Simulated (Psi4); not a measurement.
# TlBr (SMILES [Br][Tl]): a chain of runs

We compute a geometry optimisation (MP2/def2-SVP), then the harmonic vibrations, then the energy (MP2/def2-TZVPP) of TlBr. 

The calculation is run with Psi4 1.11.

**Measured values to compare with.**

From Huber and Herzberg, Constants of Diatomic Molecules, for the gas: harmonic wavenumber 192.1 cm⁻¹.

The runs below are set against these values where they give the same quantity.

**1. Starting point**

TlBr: 2 atoms, total charge 0, spin state singlet. As SMILES, `[Br][Tl]`. Geometry: the measured bond length. The run starts from this shape.

Bond lengths: Br1–Tl2 2.618 Å.

**2. A geometry optimisation at MP2/def2-SVP (density fitting, core potential, density fitting for correlation) (run 1)**

Contents of brtl.dat:

```
memory 1.6 GB

molecule m {
  Br     0.000000     0.000000     0.000000
  Tl     0.000000     0.000000     2.618191
}

set globals {
  geom_maxiter    60
  num_frozen_docc 13
}

E = opt("mp2/def2-SVP")
print_variables()
```

Run with:

```bash
$ psi4 brtl.dat brtl.out -n 1
```

brtl.out:

```text
[...]
    !!!  WARNING: ECP capability is in beta. Please check occupations closely.  !!!
[...]
  Running in c2v symmetry.
[...]
  Nuclear repulsion =  148.554956396401195
[...]
  Multiplicity = 1
[...]
  Nalpha       = 28
  Nbeta        = 28
[...]
    Number of basis functions: 58
[...]
   @DF-RHF iter   1: -2743.44851644118489   -2.71726e+00   3.34575e-02 DIIS/ADIIS
[...]
    !!!  WARNING: ECP capability is in beta. Please check occupations closely.  !!!
[...]
   @DF-RHF iter   9: -2743.70119271538715   -1.36424e-12   6.68919e-11 DIIS
[...]
  @DF-RHF Final Energy: -2743.70119271538715
   => Energetics <=
    Nuclear Repulsion Energy =            145.9107288113572736
    One-Electron Energy =               -4177.6046819115863400
    Two-Electron Energy =                1287.9927603848418585
    Total Energy =                      -2743.7011927153871511
[...]
 Multipole Moments:
 ------------------------------------------------------------------------------------
     Multipole            Electronic (a.u.)      Nuclear  (a.u.)        Total (a.u.)
 ------------------------------------------------------------------------------------
 L = 1.  Multiply by 2.5417464519 to convert [e a0] to [Debye]
 Dipole X            :          0.0000000            0.0000000            0.0000000
 Dipole Y            :          0.0000000            0.0000000            0.0000000
 Dipole Z            :         99.8110459          -97.8891578            1.9218880
 Magnitude           :                                                    1.9218880
[...]
  -Total Gradient:
     Atom            X                  Y                   Z
    ------   -----------------  -----------------  -----------------
       1        0.000000000000     0.000000000000    -0.000014053587
       2        0.000000000000    -0.000000000000     0.000014053562
[...]
    Final optimized geometry and variables:
    Molecular point group: c2v
    Full point group: C_inf_v
    Geometry (in Angstrom), charge = 0, multiplicity = 1:
    BR           0.000000000000     0.000000000000    -1.924627126169
    TL           0.000000000000     0.000000000000     0.741011329693
  Variable Map:
  ----------------------------------------------------------------------------
  "CURRENT CORRELATION ENERGY"           =>      -0.293380467190
  "CURRENT ENERGY"                       =>   -2743.994573182577
  "CURRENT REFERENCE ENERGY"             =>   -2743.701192715387
  "CUSTOM SCS-MP2 CORRELATION ENERGY"    =>      -0.273705691768
  "CUSTOM SCS-MP2 TOTAL ENERGY"          =>   -2743.974898407155
  "DD SOLVATION ENERGY"                  =>       0.000000000000
[...]
```

The script printed:

```text
Optimizer: Optimization complete!
```

Run time: 21 s. Hardware: 1 thread of AMD EPYC 7R43 (Zen 3), shared host; peak memory 0.25 GiB.

Steps, from the record of the run:

| step | energy from the first frame kept (eV) | largest force (eV/Å) |
| --- | --- | --- |
| 0 | 0.0000 | 0.4292 |
| 1 | -0.0092 | 0.1031 |
| 2 | -0.0099 | 0.0088 |
| 3 | -0.0099 | 0.0007 |

After the run. Bond lengths: Br1–Tl2 2.666 Å.

**3. The harmonic vibrations at MP2/def2-SVP (density fitting, core potential, density fitting for correlation) (run 2)**

Contents of brtl.in:

```
memory 1600 MB

molecule molecule1 {
  0 1
  Br     0.000000     0.000000    -0.034258
  Tl     0.000000     0.000000     2.631381
}

set globals {
  basis def2-SVP
  reference rhf
  t 298.15
  num_frozen_docc 13
  rotational_symmetry_number 1
}

frequency('mp2')
```

Run with:

```bash
$ psi4 -i brtl.in -o brtl.out -n 1
```

brtl.out:

```text
[...]
    !!!  WARNING: ECP capability is in beta. Please check occupations closely.  !!!
[...]
  Running in c2v symmetry.
[...]
  Nuclear repulsion =  145.910699026556102
[...]
  Multiplicity = 1
[...]
  Nalpha       = 28
  Nbeta        = 28
[...]
    Number of basis functions: 58
[...]
   @DF-RHF iter   1: -2743.44124704912474   -2.81982e+00   3.37684e-02 DIIS/ADIIS
[...]
  Running in cs symmetry.
[...]
   @DF-RHF iter  13: -2743.70119272568809   -4.54747e-13   3.55599e-11 DIIS
[...]
  @DF-RHF Final Energy: -2743.70119272568809
   => Energetics <=
    Nuclear Repulsion Energy =            145.9106977650961880
    One-Electron Energy =               -4177.6046212886549256
    Two-Electron Energy =                1287.9927307978705358
    Total Energy =                      -2743.7011927256880881
[...]
 Multipole Moments:
 ------------------------------------------------------------------------------------
     Multipole            Electronic (a.u.)      Nuclear  (a.u.)        Total (a.u.)
 ------------------------------------------------------------------------------------
 L = 1.  Multiply by 2.5417464519 to convert [e a0] to [Debye]
 Dipole X            :          0.0000000            0.0000000            0.0000000
 Dipole Y            :          0.0131246           -0.0128719            0.0002527
 Dipole Z            :         99.8110676          -97.8891778            1.9218898
 Magnitude           :                                                    1.9218898
[...]
  -Total Gradient:
     Atom            X                  Y                   Z
    ------   -----------------  -----------------  -----------------
       1        0.000000000000    -0.000000001862    -0.000014148014
       2        0.000000000000     0.000000001862     0.000014148287
[...]
  ==> Harmonic Vibrational Analysis <==
[...]
  Freq [cm^-1]                 199.1986
[...]
  IR activ [km/mol]            47.1553
[...]
  Total E_0, Enthalpy at 0 [K]                                                        -2743.99411937 [Eh]
[...]
  Total H, Enthalpy at  298.15 [K]                                                    -2743.99025274 [Eh]
[...]
  Total G, Gibbs energy at  298.15 [K]                                                -2744.02060048 [Eh]
[...]
```

On the terminal:

```text
Warning: used thermodynamics relations inappropriate for low-frequency modes: ['199.1986']
```

It took 26 s on 1 thread of AMD EPYC 7R43 (Zen 3), shared host; peak memory 0.28 GiB.

**4. The energy at MP2/def2-TZVPP (density fitting, core potential, density fitting for correlation) (run 3)**

Contents of job.in:

```
memory 1.6 GB

molecule mol {
  0 1
  Br     0.000000     0.000000    -0.034258
  Tl     0.000000     0.000000     2.631381
}

set basis def2-TZVPP
set num_frozen_docc 13

E = energy("mp2")
```

Run with:

```bash
$ psi4 -i job.in -o job.out -n 1
```

job.out:

```text
[...]
    !!!  WARNING: ECP capability is in beta. Please check occupations closely.  !!!
[...]
  Running in c2v symmetry.
[...]
  Nuclear repulsion =  145.910699026556102
[...]
  Multiplicity = 1
[...]
  Nalpha       = 28
  Nbeta        = 28
[...]
    Number of basis functions: 98
[...]
   @DF-RHF iter   1: -2743.72494851066676   -2.56498e+00   2.36002e-02 DIIS/ADIIS
[...]
   @DF-RHF iter  12: -2744.02073877033445   -2.72848e-12   2.44300e-09 DIIS
[...]
    Orbital Energies [Eh]
    ---------------------
    Doubly Occupied:
       1A1  -489.955572     2A1   -65.098347     3A1   -58.452853
       1B2   -58.452552     1B1   -58.452552     4A1    -9.771526
       5A1    -7.380370     2B2    -7.378624     2B1    -7.378624
       6A1    -5.674902     3B1    -3.501911     3B2    -3.501911
       7A1    -3.496449     8A1    -3.121486     4B2    -3.120659
       4B1    -3.120659     1A2    -3.118655     9A1    -3.118655
      10A1    -0.946791     2A2    -0.877743    11A1    -0.877743
       5B1    -0.872015     5B2    -0.872015    12A1    -0.861660
      13A1    -0.505480     6B1    -0.373377     6B2    -0.373377
      14A1    -0.344827
[...]
  @DF-RHF Final Energy: -2744.02073877033445
   => Energetics <=
    Nuclear Repulsion Energy =            145.9106990265561024
    One-Electron Energy =               -4177.8602027932356577
    Two-Electron Energy =                1287.9287649963453077
    Total Energy =                      -2744.0207387703344466
[...]
 Multipole Moments:
 ------------------------------------------------------------------------------------
     Multipole            Electronic (a.u.)      Nuclear  (a.u.)        Total (a.u.)
 ------------------------------------------------------------------------------------
 L = 1.  Multiply by 2.5417464519 to convert [e a0] to [Debye]
 Dipole X            :          0.0000000            0.0000000            0.0000000
 Dipole Y            :          0.0000000            0.0000000            0.0000000
 Dipole Z            :         99.8873289          -97.8891778            1.9981511
 Magnitude           :                                                    1.9981511
[...]
```

It took 6.3 s on 1 thread of AMD EPYC 7R43 (Zen 3), shared host; peak memory 0.25 GiB.

**5. Outcome**

| quantity | value |
| --- | --- |
| run 1, MP2/def2-SVP: total energy at the end | -2743.99457 Eh |
| run 1, MP2/def2-SVP: correlation energy (13 core orbitals frozen) | -293.4 mEh |
| run 1, MP2/def2-SVP: bond length | 2.666 Å |
| run 2, MP2/def2-SVP: harmonic wavenumber | 199 cm⁻¹ |
| run 2, MP2/def2-SVP: zero-point energy | 1.2 kJ/mol |
| run 2, MP2/def2-SVP: ideal-gas entropy at 298.15 K (symmetry number 1 as used) | 63.9 cal/(mol K) |
| run 3, MP2/def2-TZVPP: total energy | -2744.65545 Eh |
| run 3, MP2/def2-TZVPP: HOMO energy (Hartree–Fock orbitals) | -9.38 eV |
| run 3, MP2/def2-TZVPP: LUMO energy (Hartree–Fock orbitals) | 0.35 eV |
| run 3, MP2/def2-TZVPP: HOMO–LUMO gap (Hartree–Fock orbitals) | 9.73 eV |
| run 3, MP2/def2-TZVPP: correlation energy (13 core orbitals frozen) | -634.7 mEh |

**Reading.** The optimisation (run 1, MP2/def2-SVP) took 4 steps and changed the energy by -0.010 eV. The one mode (run 2, MP2/def2-SVP) is real, so the shape is a minimum at this level. At MP2/def2-SVP: The measured harmonic wavenumber is 192 cm⁻¹ (Huber and Herzberg, Constants of Diatomic Molecules); the computed value is 7 cm⁻¹ (4 %) too high.
